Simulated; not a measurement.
# WSe2: C on a Se site, part 3 of 4

Aim: put C on a Se site into a supercell of WSe2 (P-6m2 host), relax it, and see where its spin, its levels and any extra charge sit.

DFT PBE, scalar-relativistic, plane waves, PAW. The steps go on from the part before.

## (4) The neutral defect

Contents of input.yaml:

```yaml
crystal:
  lattice:
    - [-6.635875, 11.493672, 1.0e-06]
    - [6.635876, 11.493672, 2.0e-06]
    - [1.658969, 2.873418, -16.658142]
  atoms:
    - { symbol: W, position: [0.5008903564, 0.0011477329, -0.0020204588] }
    - { symbol: W, position: [0.4994780147, 0.2503265323, -0.0008992908] }
    - { symbol: W, position: [0.7531534528, 0.0021041416, 0.0026798046], spin: 0.2 }
    - { symbol: W, position: [-0.0058924396, 0.0021206033, 0.0026733744], spin: 0.2 }
    - { symbol: W, position: [0.0004787477, 0.2503201356, -0.0008955817] }
    - { symbol: W, position: [0.0006500119, 0.5000414825, -0.0021111806] }
    - { symbol: W, position: [0.0004758217, 0.7493338725, -0.0008923886] }
    - { symbol: W, position: [0.2485139517, 0.0011463225, -0.0020203482] }
    - { symbol: W, position: [0.2498788593, 0.2508189635, -0.0021090853] }
    - { symbol: W, position: [0.249883684, 0.5000424808, -0.0021134109] }
    - { symbol: W, position: [0.5009025172, 0.4986481825, -0.0020333438] }
    - { symbol: W, position: [0.5001359001, 0.7504757123, -0.0028171476] }
    - { symbol: W, position: [0.7531792748, 0.2430380648, 0.0026510905], spin: 0.2 }
    - { symbol: W, position: [0.7510114553, 0.4986542533, -0.0020312673] }
    - { symbol: W, position: [0.751024979, 0.7510247771, -0.0020214639] }
    - { symbol: W, position: [0.2484967759, 0.7510386148, -0.0020237034] }
    - { symbol: C, position: [0.8334846797, 0.0951503395, 0.9515506097], spin: 0.2 }
    - { symbol: Se, position: [0.3333914097, 0.1088579202, 0.897633548] }
    - { symbol: Se, position: [0.3339850916, 0.3585040934, 0.8973793696] }
    - { symbol: Se, position: [0.3333921174, 0.6086222196, 0.8976290181] }
    - { symbol: Se, position: [0.588335113, 0.1086963704, 0.8993572951] }
    - { symbol: Se, position: [0.5883388812, 0.352960862, 0.8993412617] }
    - { symbol: Se, position: [0.8339241032, 0.3529635439, 0.899346142] }
    - { symbol: Se, position: [0.8336308963, 0.6086213114, 0.8976273876] }
    - { symbol: Se, position: [0.8339156602, 0.863124751, 0.8993565724] }
    - { symbol: Se, position: [0.0781800582, 0.1087000661, 0.899355441] }
    - { symbol: Se, position: [0.0832147378, 0.3585010711, 0.8973816597] }
    - { symbol: Se, position: [0.083212389, 0.6092770515, 0.8973815006] }
    - { symbol: Se, position: [0.0781667482, 0.8631371211, 0.8993512075] }
    - { symbol: Se, position: [0.3321696862, 0.8594714107, 0.897129202] }
    - { symbol: Se, position: [0.5841137174, 0.6075473784, 0.8971217544] }
    - { symbol: Se, position: [0.5841259059, 0.8594663527, 0.8971309015] }
    - { symbol: Se, position: [0.833484143, 0.0551681701, 0.1116695538] }
    - { symbol: Se, position: [0.3334983468, 0.0586124394, 0.0977558757] }
    - { symbol: Se, position: [0.332436047, 0.3088412607, 0.0991544272] }
    - { symbol: Se, position: [0.3335111936, 0.5586886509, 0.0977470617] }
    - { symbol: Se, position: [0.5815796484, 0.0589160502, 0.1001190912] }
    - { symbol: Se, position: [0.5816120936, 0.3091161663, 0.1001011929] }
    - { symbol: Se, position: [0.8343026491, 0.3091168694, 0.1001030723] }
    - { symbol: Se, position: [0.8334159236, 0.5586847606, 0.0977532761] }
    - { symbol: Se, position: [0.8343282613, 0.8061728144, 0.1001229637] }
    - { symbol: Se, position: [0.084522859, 0.0589076392, 0.1001210596] }
    - { symbol: Se, position: [0.0839865444, 0.3088359197, 0.0991579352] }
    - { symbol: Se, position: [0.0839969932, 0.5572712825, 0.099151618] }
    - { symbol: Se, position: [0.0845153328, 0.806191929, 0.1001217309] }
    - { symbol: Se, position: [0.3335650609, 0.8086217226, 0.0977249052] }
    - { symbol: Se, position: [0.583422632, 0.5587755165, 0.097716826] }
    - { symbol: Se, position: [0.5834296795, 0.808621236, 0.0977232478] }
magnetization:
  spin_polarized: true
basis:
  ecutwfc: 420
  fft_grid_basis: typed
kpoints:
  mp_grid: { grid: [1, 1, 1] }
hamiltonian:
  xc: pbe
  pseudopotentials: { kind: paw }
scf:
  occupations: { method: gaussian, width: 0.05 }
output:
  forces: true
  stress: false
  eigenvalues: true
  bader: true
  write_density: true
  volumetric_format: npy
  populations: true
```

The run is started by

```sh
dft run input.yaml --threads 8 --pin off --max-ram 16384MiB --backend cpu --events-out ev --progress --plain --runs-dir out
```

The program printed:

```text
Warning: RAYON_NUM_THREADS=8 ignored (pool sized by the plan → 8); use --threads N
[... 10 set-up lines as earlier in the session ...]
Crystal: 48 atoms, lattice volume = 2541.052 Å³
Basis set: ecut = 420 eV, 49711 PW (Γ), exchange–correlation on 180×180×240 points (8 copies of the dense FFT grid, shifted against one another)
Bands: 435, of which v1, the nominal top of the filled ones, is band 362 counted from 1 (361 counted from 0)
[... 2 set-up lines as earlier in the session ...]
Magnetic group: BNS 1.1 (UNI 1), of the structure as read, at distance tolerance 1.4e-4 Å
k-points: 1
[... 8 set-up lines as earlier in the session ...]
Starting moments: Σ|m| = 0.8 μB on 4 of 48 sites
[... 2 set-up lines as earlier in the session ...]
iter 1 solved again at ethr=2.46e-3 eV; its pass at ethr=3.10e-3 eV (dr2=1.78e1 eV) is discarded
SCF iter   1: F=—  HF=-335974.656755 eV  |F-HF|=—  |Δ(HF+E_count)|=         —  Δρ=1.13e-2 (↑1.11e-2 ↓1.13e-2)  dr2=1.78e1  dr2_m=3.25e-2  M=0.000 μB ∫|m|=0.132 μB  β_m=0.30  ethr=2.46e-3  ⟨swp⟩=1.0  Hψ=4543  notcnv=0
Mixer restart at iter 1: flushing history
preconditioner: auto → Resta (q_TF=auto, 2.213 Å⁻¹)  ε∞=3.0  [insulator: Δε(μ)=1.177 eV  Ē_g=8.714 eV  σ=0.050 eV  W_gap=1.00  n_scr=456 (ndim 8)  ℏωp=12.5 eV  f_vac=0.595  D(μ)=0.00/eV (n_scr^D=0)  ε∞_Penn≈3.0  vacuum switching on, ρ_ref=5.5e-3 e/Å³]
spin=Collinear: Resta preconditioning applied to the charge; magnetization (m = ρ↑ − ρ↓) channel mixes plain (no charge-response kernel on spin).
SCF iter   2: F=—  HF=-335974.032239 eV  |F-HF|=—  |Δ(HF+E_count)|=   6.25e-1  Δρ=7.86e-3 (↑7.76e-3 ↓7.86e-3)  dr2=8.13e0  dr2_m=1.64e-2  M=0.000 μB ∫|m|=0.107 μB  β_m=0.60  ethr=2.46e-3  ⟨swp⟩=3.0  Hψ=1244  notcnv=0
SCF iter   3: F=—  HF=-335974.265364 eV  |F-HF|=—  |Δ(HF+E_count)|=   2.33e-1  Δρ=2.17e-3 (↑2.17e-3 ↓2.17e-3)  dr2=1.49e0  dr2_m=2.87e-4  M=0.000 μB ∫|m|=0.083 μB  β_m=0.55  ethr=1.12e-3  ⟨swp⟩=3.0  Hψ=1354  notcnv=0  defer=138
SCF iter   4: F=—  HF=-335974.169282 eV  |F-HF|=—  |Δ(HF+E_count)|=   9.61e-2  Δρ=1.32e-3 (↑1.32e-3 ↓1.30e-3)  dr2=5.32e-1  dr2_m=1.82e-4  M=0.000 μB ∫|m|=0.042 μB  β_m=0.53  ethr=2.06e-4  ⟨swp⟩=3.5  Hψ=1104  notcnv=0  defer=138
SCF iter   5: F=—  HF=-335974.145203 eV  |F-HF|=—  |Δ(HF+E_count)|=   2.41e-2  Δρ=5.30e-4 (↑5.23e-4 ↓5.30e-4)  dr2=7.14e-2  dr2_m=4.48e-5  M=0.000 μB ∫|m|=0.018 μB  β_m=0.50  ethr=7.35e-5  ⟨swp⟩=3.0  Hψ=1156  notcnv=0  defer=138
SCF iter   6: F=—  HF=-335974.142834 eV  |F-HF|=—  |Δ(HF+E_count)|=   2.37e-3  Δρ=2.04e-4 (↑2.02e-4 ↓2.04e-4)  dr2=1.02e-2  dr2_m=8.19e-6  M=0.000 μB ∫|m|=0.010 μB  β_m=0.50  ethr=9.87e-6  ⟨swp⟩=2.0  Hψ=1156  notcnv=0  defer=138
SCF iter   7: F=—  HF=-335974.143277 eV  |F-HF|=—  |Δ(HF+E_count)|=   4.43e-4  Δρ=1.25e-4 (↑1.25e-4 ↓1.23e-4)  dr2=3.67e-3  dr2_m=1.76e-6  M=0.000 μB ∫|m|=0.006 μB  β_m=0.51  ethr=1.41e-6  ⟨swp⟩=2.0  Hψ=1240  notcnv=0  defer=132
SCF iter   8: F=—  HF=-335974.143540 eV  |F-HF|=—  |Δ(HF+E_count)|=   2.63e-4  Δρ=5.52e-5 (↑5.52e-5 ↓5.36e-5)  dr2=5.70e-4  dr2_m=3.77e-7  M=0.000 μB ∫|m|=0.003 μB  β_m=0.53  ethr=5.06e-7  ⟨swp⟩=2.0  Hψ=1084  notcnv=0  defer=132
SCF iter   9: F=—  HF=-335974.143671 eV  |F-HF|=—  |Δ(HF+E_count)|=   1.31e-4  Δρ=2.65e-5 (↑2.65e-5 ↓2.61e-5)  dr2=2.41e-4  dr2_m=4.22e-8  M=0.000 μB ∫|m|=0.001 μB  β_m=0.46  ethr=7.88e-8  ⟨swp⟩=2.0  Hψ=1154  notcnv=0  defer=132
SCF iter  10: F=—  HF=-335974.143662 eV  |F-HF|=—  |Δ(HF+E_count)|=   8.91e-6  Δρ=9.81e-6 (↑9.78e-6 ↓9.81e-6)  dr2=1.27e-5  dr2_m=9.92e-9  M=0.000 μB ∫|m|=0.001 μB  β_m=0.50  ethr=3.32e-8  ⟨swp⟩=2.0  Hψ=1156  notcnv=0  defer=132
SCF iter  11: F=—  HF=-335974.143665 eV  |F-HF|=—  |Δ(HF+E_count)|=   3.48e-6  Δρ=5.23e-6 (↑5.23e-6 ↓5.08e-6)  dr2=4.68e-6  dr2_m=3.38e-9  M=0.000 μB ∫|m|=0.000 μB  β_m=0.59  ethr=1.75e-9  ⟨swp⟩=2.0  Hψ=1094  notcnv=0  defer=132
SCF iter  12: F=—  HF=-335974.143668 eV  |F-HF|=—  |Δ(HF+E_count)|=   2.36e-6  Δρ=4.58e-6 (↑4.41e-6 ↓4.58e-6)  dr2=6.40e-6  dr2_m=9.61e-10  M=0.000 μB ∫|m|=0.000 μB  β_m=0.59  ethr=6.47e-10  ⟨swp⟩=2.0  Hψ=1092  notcnv=0  defer=132
SCF iter  13: F=—  HF=-335974.143668 eV  |F-HF|=—  |Δ(HF+E_count)|=   8.78e-8  Δρ=1.34e-6 (↑1.34e-6 ↓1.34e-6)  dr2=7.07e-7  dr2_m=2.12e-10  M=0.000 μB ∫|m|=0.000 μB  β_m=0.52  ethr=6.47e-10  ⟨swp⟩=2.0  Hψ=1030  notcnv=0  defer=132
SCF iter  14: F=—  HF=-335974.143668 eV  |F-HF|=—  |Δ(HF+E_count)|=   8.94e-8  Δρ=1.20e-6 (↑1.17e-6 ↓1.20e-6)  dr2=5.13e-7  dr2_m=7.95e-11  M=0.000 μB ∫|m|=0.000 μB  β_m=0.41  ethr=9.76e-11  ⟨swp⟩=2.0  Hψ=1156  notcnv=0  defer=132
SCF iter  15: F=-335974.143668 eV  HF=-335974.143668 eV  |F-HF|=1.40e-9  |Δ(HF+E_count)|=   1.12e-8  Δρ=3.98e-7 (↑3.86e-7 ↓3.98e-7)  dr2=3.89e-8  dr2_m=4.09e-11  M=0.000 μB ∫|m|=0.000 μB  ethr=1.38e-11  ⟨swp⟩=13.0  Hψ=4235  notcnv=0
SCF 1 converged in 15 iterations: F = -335974.143668 eV  dr2 = 3.89e-8
iteration 15: the least curvature of the free energy that was read at this close is 0.517 (0.630 in the run's own bands): not negative
WARN: the starting moments were not kept: the SCF closed with an absolute magnetisation of 5.3e-5 μB, where they sum to 0.8 μB in size (4 sites). That is at most 0.1 of that sum. Measured as dr2_m measures the in/out step, that magnetisation stands 2.5e-11 eV from none, at or under the dr2_threshold of 1.0e-7 eV: it is no larger than a step whose dr2_m would equal this threshold. The system may hold no moment; this SCF shows only that its start led to no more than that. To try another start: raise the starting moments (crystal.atoms[].spin, magnetization.per_species, magnetization.initial_magnetization, or on a non-collinear deck that types none of these the spinor_matrix: blocks that start its atoms; where the total moment is fixed, keep their sum and leave initial_magnetization as it is; typed ones take the place of any that the run laid by itself, positive ones on a crystal's lanthanoids without a Hubbard term where scf.initial_density.shell_occupations: [] is typed) or, if the notice of its spin-set hold's release reads "site moments contracting" or "site moments show no strong build", lengthen the hold (scf.mixing.spin_hold: { on: { confirm: 4 } }). Each may lead to a state that holds a moment. A second SCF, from the converged charge density, with the starting moments and any scf.initial_density.shell_occupations laid on it anew, would have followed, and was not run: the deck does not ask for one (magnetization.retry_lost_moments is false, the default). To let it run, set magnetization.retry_lost_moments: true and run the deck again, where that key's refused combinations let it; where memory then withholds it, that run's warning says so.
SCF converged after 15 iterations
Magnetization: 0.0000 μB (362.0000 up, 362.0000 down)
Absolute magnetization: 0.0001 μB (∫|ρ↑−ρ↓|, with the PAW one-centre terms)
Spin contamination: 0.0000 ħ² per cell (⟨S²⟩ above its minimum at these occupations)
Per-site moments (μB) at R_I (Å): [(-1.7840048351243348e-6, 1.0474582190620965), (-1.4745085029660122e-6, 1.0461024818235896), (1.3562918710233685e-7, 0.8385530553429845), (1.3525417856026405e-7, 0.8386540934955343), (-1.4964198787578835e-6, 1.0460968978092966), (1.6845419695202745e-6, 1.048595650639217), (-1.437198922340869e-6, 1.0461157387114701), (-1.7633595032899318e-6, 1.0474617282619978), (1.7394283873268581e-6, 1.0486202186809601), (1.764912790959202e-6, 1.0485945032549047), (-1.7600153713159535e-6, 1.047455409076423), (2.3835211436440833e-6, 1.0492285608098422), (1.3414425701844665e-7, 0.8387619649179547), (-1.7038663680010786e-6, 1.047473554768825), (-1.758402282275546e-6, 1.0474629318199342), (-1.784372979721789e-6, 1.0474463068725541), (1.0624174465683915e-6, 0.8385530553429845), (1.5143865989475157e-7, 1.0496176985085957), (-1.7271530305592179e-7, 1.0494673782531216), (1.4993991859961727e-7, 1.049612942378429), (3.4562815562846227e-7, 1.0461024818235896), (3.454231411112546e-7, 1.046137957027299), (3.405689338161775e-7, 1.0461286385926325), (1.4940572979779077e-7, 1.0496136535259575), (3.4458240301690743e-7, 1.0461157387114701), (3.447173515069545e-7, 1.0460968978092966), (-1.597248946736581e-7, 1.0494729911760945), (-1.7136775970570908e-7, 1.0494796580310357), (3.429855149605357e-7, 1.0461238725780797), (1.4838417168831072e-7, 1.0518059127961825), (1.3764206501961406e-7, 1.051822570419528), (1.4654348722194755e-7, 1.0518191696141113), (3.2216182771594065e-7, 1.0681243405796168), (1.5531187789911254e-7, 1.0486202186809601), (-1.5439346955473948e-7, 1.0487591692960512), (1.5047824735778844e-7, 1.0485945032549047), (3.11884640709394e-7, 1.0474582190620965), (3.088061450610004e-7, 1.047455409076423), (3.0507623304679055e-7, 1.047473554768825), (1.4792709832993229e-7, 1.048595650639217), (3.079371152175343e-7, 1.0474629318199342), (3.1094365373238145e-7, 1.0474617282619978), (-1.5039171061479385e-7, 1.0487402198431262), (-1.6140588273942872e-7, 1.0487499605194615), (3.055883925273258e-7, 1.0474463068725541), (1.4672551054364717e-7, 1.0492797852005638), (1.3734914961163561e-7, 1.0492285608098422), (1.3990907930438815e-7, 1.0492848848451248)]
Free energy (F): -335974.143668 eV
Harris-Foulkes:  -335974.143668 eV  (|F-HF|=1.40e-9)
Internal energy: -335974.143668 eV  (E = F + TS)
E sigma→0 (E₀):  -335974.143668 eV
Fermi energy:    1.839577 eV
--- Per-component energies (eV) ---
  E_band       = -21083.052159
  E_kinetic    = 10968.647210
  E_local      = -497684.971604  (includes V_loc(G=0)·N_el)
  E_nonlocal   = -18414.858563
  E_hartree    = 243104.739613
  E_xc         = -7552.174991
  E_vxc        = -6927.640746  (∫ρ·V_xc dr)
  E_paw        = -196356.616911  (= ΣΔE_a)
  E_vpaw       = 4766.346463  (= ΣTr[D̂ρ^β])
  E_aug_tail   = -0.019320  (compensation charges beyond the density's cutoff)
  E_ewald      = 129961.110897
  E_smearing   = -0.000000  (= −TS)
  E_closure    = 0.000000  (closes the sum)
  Σ components = -335974.143668   (vs F -335974.143668, Δ=0.00e0)
--- Forces (eV/Å), atoms counted from 1 ---
  atom   1  W      0.00303288     0.00120702    -0.00102103
  atom   2  W     -0.01008363     0.00628783    -0.00159583
  atom   3  W     -0.00151192    -0.01108203     0.00726180
  atom   4  W     -0.01091244     0.00241208     0.00706434
  atom   5  W      0.00087190    -0.01242058    -0.00163339
  atom   6  W     -0.00018719    -0.00005059    -0.00043407
  atom   7  W      0.00974269     0.00516620    -0.00052081
  atom   8  W      0.00247149     0.00264040    -0.00130608
  atom   9  W     -0.00081503    -0.00043055    -0.00088646
  atom  10  W     -0.00018842     0.00026829    -0.00033192
  atom  11  W      0.00123763    -0.00297063    -0.00150484
  atom  12  W      0.00077770     0.00086623    -0.00424051
  atom  13  W      0.00933927     0.00362528     0.00554453
  atom  14  W     -0.00226261     0.00160186    -0.00167492
  atom  15  W     -0.00249194    -0.00040052    -0.00139500
  atom  16  W     -0.00298203    -0.00222751    -0.00154284
  atom  17  C      0.00422433     0.00596801     0.00398462
  atom  18  Se    -0.00047556    -0.00041464     0.00233645
  atom  19  Se     0.00075504    -0.00058782     0.00042583
  atom  20  Se     0.00013437     0.00023239     0.00263640
  atom  21  Se    -0.00052393     0.00203520    -0.00012769
  atom  22  Se    -0.00280345    -0.00031363    -0.00058371
  atom  23  Se    -0.00150406    -0.00250509    -0.00018017
  atom  24  Se     0.00006713    -0.00004526     0.00256317
  atom  25  Se     0.00039248     0.00211512    -0.00022019
  atom  26  Se     0.00164367    -0.00181135     0.00017461
  atom  27  Se    -0.00008118     0.00142736     0.00055951
  atom  28  Se    -0.00111048    -0.00051000     0.00033761
  atom  29  Se     0.00228100    -0.00101907    -0.00027997
  atom  30  Se     0.00230402    -0.00107048    -0.00210273
  atom  31  Se    -0.00374400    -0.00226150    -0.00191043
  atom  32  Se     0.00026924     0.00286804    -0.00229491
  atom  33  Se     0.00143799     0.00046672    -0.00803803
  atom  34  Se    -0.00188895    -0.00123900    -0.00006305
  atom  35  Se     0.00191721    -0.00152669     0.00093151
  atom  36  Se     0.00042987     0.00255252    -0.00009088
  atom  37  Se     0.00152107     0.00338786    -0.00297234
  atom  38  Se    -0.00245874    -0.00299628    -0.00230838
  atom  39  Se    -0.00379512    -0.00040368    -0.00236652
  atom  40  Se     0.00220999    -0.00089479    -0.00010432
  atom  41  Se    -0.00019167     0.00267437    -0.00294246
  atom  42  Se     0.00399176     0.00007301    -0.00260322
  atom  43  Se    -0.00024815     0.00297990     0.00108855
  atom  44  Se    -0.00202575    -0.00113864     0.00028554
  atom  45  Se     0.00225036    -0.00198678    -0.00251200
  atom  46  Se     0.00306373    -0.00172499     0.00501965
  atom  47  Se    -0.00407614    -0.00233627     0.00469733
  atom  48  Se    -0.00000363     0.00351282     0.00490839
  max |Σ_I F_I| component: 3.12e-5 eV/Å
--- Band table (eV) ---
[... 2 lines left out ...]
--- Löwdin populations: 48 sites ---
  site symbol       q [e]    m [muB]
     0      W     13.5975    -0.0000
     1      W     13.5998    -0.0000
     2      W     13.4893     0.0000
     3      W     13.4894     0.0000
     4      W     13.5998    -0.0000
     5      W     13.6047     0.0000
     6      W     13.5998    -0.0000
     7      W     13.5975    -0.0000
     8      W     13.6047     0.0000
     9      W     13.6047     0.0000
    10      W     13.5975    -0.0000
    11      W     13.6009     0.0000
    12      W     13.4893     0.0000
    13      W     13.5975    -0.0000
    14      W     13.5975    -0.0000
    15      W     13.5975    -0.0000
    16      C      4.5270     0.0000
    17     Se     16.0974     0.0000
    18     Se     16.0946    -0.0000
    19     Se     16.0974     0.0000
    20     Se     16.0927     0.0000
    21     Se     16.0928     0.0000
    22     Se     16.0928     0.0000
    23     Se     16.0973     0.0000
    24     Se     16.0927     0.0000
    25     Se     16.0927     0.0000
    26     Se     16.0946    -0.0000
    27     Se     16.0946    -0.0000
    28     Se     16.0927     0.0000
    29     Se     16.0989     0.0000
    30     Se     16.0988     0.0000
    31     Se     16.0989     0.0000
    32     Se     16.0793     0.0000
    33     Se     16.0842     0.0000
    34     Se     16.0954    -0.0000
    35     Se     16.0842     0.0000
    36     Se     16.1059     0.0000
    37     Se     16.1059     0.0000
    38     Se     16.1059     0.0000
    39     Se     16.0842     0.0000
    40     Se     16.1059     0.0000
    41     Se     16.1059     0.0000
    42     Se     16.0954    -0.0000
    43     Se     16.0954    -0.0000
    44     Se     16.1059     0.0000
    45     Se     16.0933     0.0000
    46     Se     16.0932     0.0000
    47     Se     16.0933     0.0000
  spilling = 0.004480 (of n_electrons = 724.000000)
--- Bader charges: 48 sites ---
  site symbol  charge [e]  shift [e]    m [muB]
     0      W      1.0939     0.0022     0.0000
     1      W      1.0899     0.0023     0.0000
     2      W      1.2359     0.0019     0.0000
     3      W      1.2358     0.0019     0.0000
     4      W      1.0899     0.0023     0.0000
     5      W      1.0880     0.0022     0.0000
     6      W      1.0898     0.0023     0.0000
     7      W      1.0938     0.0022     0.0000
     8      W      1.0880     0.0022     0.0000
     9      W      1.0880     0.0022     0.0000
    10      W      1.0938     0.0022     0.0000
    11      W      1.0906     0.0022     0.0000
    12      W      1.2358     0.0019     0.0000
    13      W      1.0938     0.0022     0.0000
    14      W      1.0938     0.0022     0.0000
    15      W      1.0938     0.0022     0.0000
    16      C     -1.0549     0.0007     0.0000
    17     Se     -0.5459     0.0011     0.0000
    18     Se     -0.5443     0.0011     0.0000
    19     Se     -0.5459     0.0011     0.0000
    20     Se     -0.5437     0.0011     0.0000
    21     Se     -0.5438     0.0011     0.0000
    22     Se     -0.5439     0.0011     0.0000
    23     Se     -0.5459     0.0011     0.0000
    24     Se     -0.5437     0.0011     0.0000
    25     Se     -0.5438     0.0011     0.0000
    26     Se     -0.5443     0.0011     0.0000
    27     Se     -0.5444     0.0011     0.0000
    28     Se     -0.5437     0.0011     0.0000
    29     Se     -0.5469     0.0011     0.0000
    30     Se     -0.5469     0.0011     0.0000
    31     Se     -0.5469     0.0011     0.0000
    32     Se     -0.4579     0.0008     0.0000
    33     Se     -0.5389     0.0012     0.0000
    34     Se     -0.5435     0.0011     0.0000
    35     Se     -0.5389     0.0012     0.0000
    36     Se     -0.5553     0.0011     0.0000
    37     Se     -0.5553     0.0011     0.0000
    38     Se     -0.5553     0.0011     0.0000
    39     Se     -0.5388     0.0012     0.0000
    40     Se     -0.5553     0.0011     0.0000
    41     Se     -0.5553     0.0011     0.0000
    42     Se     -0.5435     0.0011     0.0000
    43     Se     -0.5436     0.0011     0.0000
    44     Se     -0.5553     0.0011     0.0000
    45     Se     -0.5430     0.0011     0.0000
    46     Se     -0.5429     0.0011     0.0000
    47     Se     -0.5430     0.0011     0.0000
  estimated error of the sums over rays = 8.4e-4 e
```

It took 1.7 min on 8 threads of AMD EPYC 9R45 (Zen 5), shared host; peak memory 5.8 GiB.

Density of the defect cell less that of the perfect one in a lattice plane of the grid's cell (edges 13.27 and 16.99 Å, at 0.833 of the third edge), which holds C and Se.

Values in e/Å³, 12 rows by 10 columns:
```
 -0.08 -19.08  -0.16   0.45  -0.78   0.00  -3.12   0.00  -0.33   0.87
  0.00  -0.33  -0.08   0.02  -0.01   0.00   0.02   0.01  -0.01   0.02
  0.00   0.00   0.00   0.00   0.00   0.00   0.00   0.00   0.00   0.00
  0.00   0.00   0.00   0.00   0.00   0.00   0.00   0.00   0.00   0.00
  0.00   0.00   0.00   0.00   0.00   0.00   0.00   0.00   0.00   0.00
  0.00   0.00   0.00   0.00   0.00   0.00   0.00   0.00   0.00   0.00
  0.00   0.00   0.00   0.00   0.00   0.00   0.00   0.00   0.00   0.00
  0.00   0.00   0.00   0.00   0.00   0.00   0.00   0.00   0.00   0.00
  0.01   0.00   0.00   0.00   0.00   0.00   0.00   0.00   0.00   0.00
  0.11   0.12   0.00   0.00   0.00  -0.03  -0.02   0.00   0.00   0.00
 -0.17  -1.92   0.00  -0.90   0.01   0.03   0.34   0.00   0.34  -0.01
  0.19   0.34   0.16  -0.01   0.01   0.00  -0.01   0.04   0.00  -0.01
```
Columns run along the first of these edges and rows up along the second, over one cell in 10 and 12 even steps from the bottom left corner. Atoms in the plane (fractional): C at (0.10, 0.95), Se at (0.35, 0.90), Se at (0.61, 0.90), Se at (0.86, 0.90), Se at (0.06, 0.11), Se at (0.31, 0.10), Se at (0.56, 0.10), Se at (0.81, 0.10).

[end of part 3 of 4]
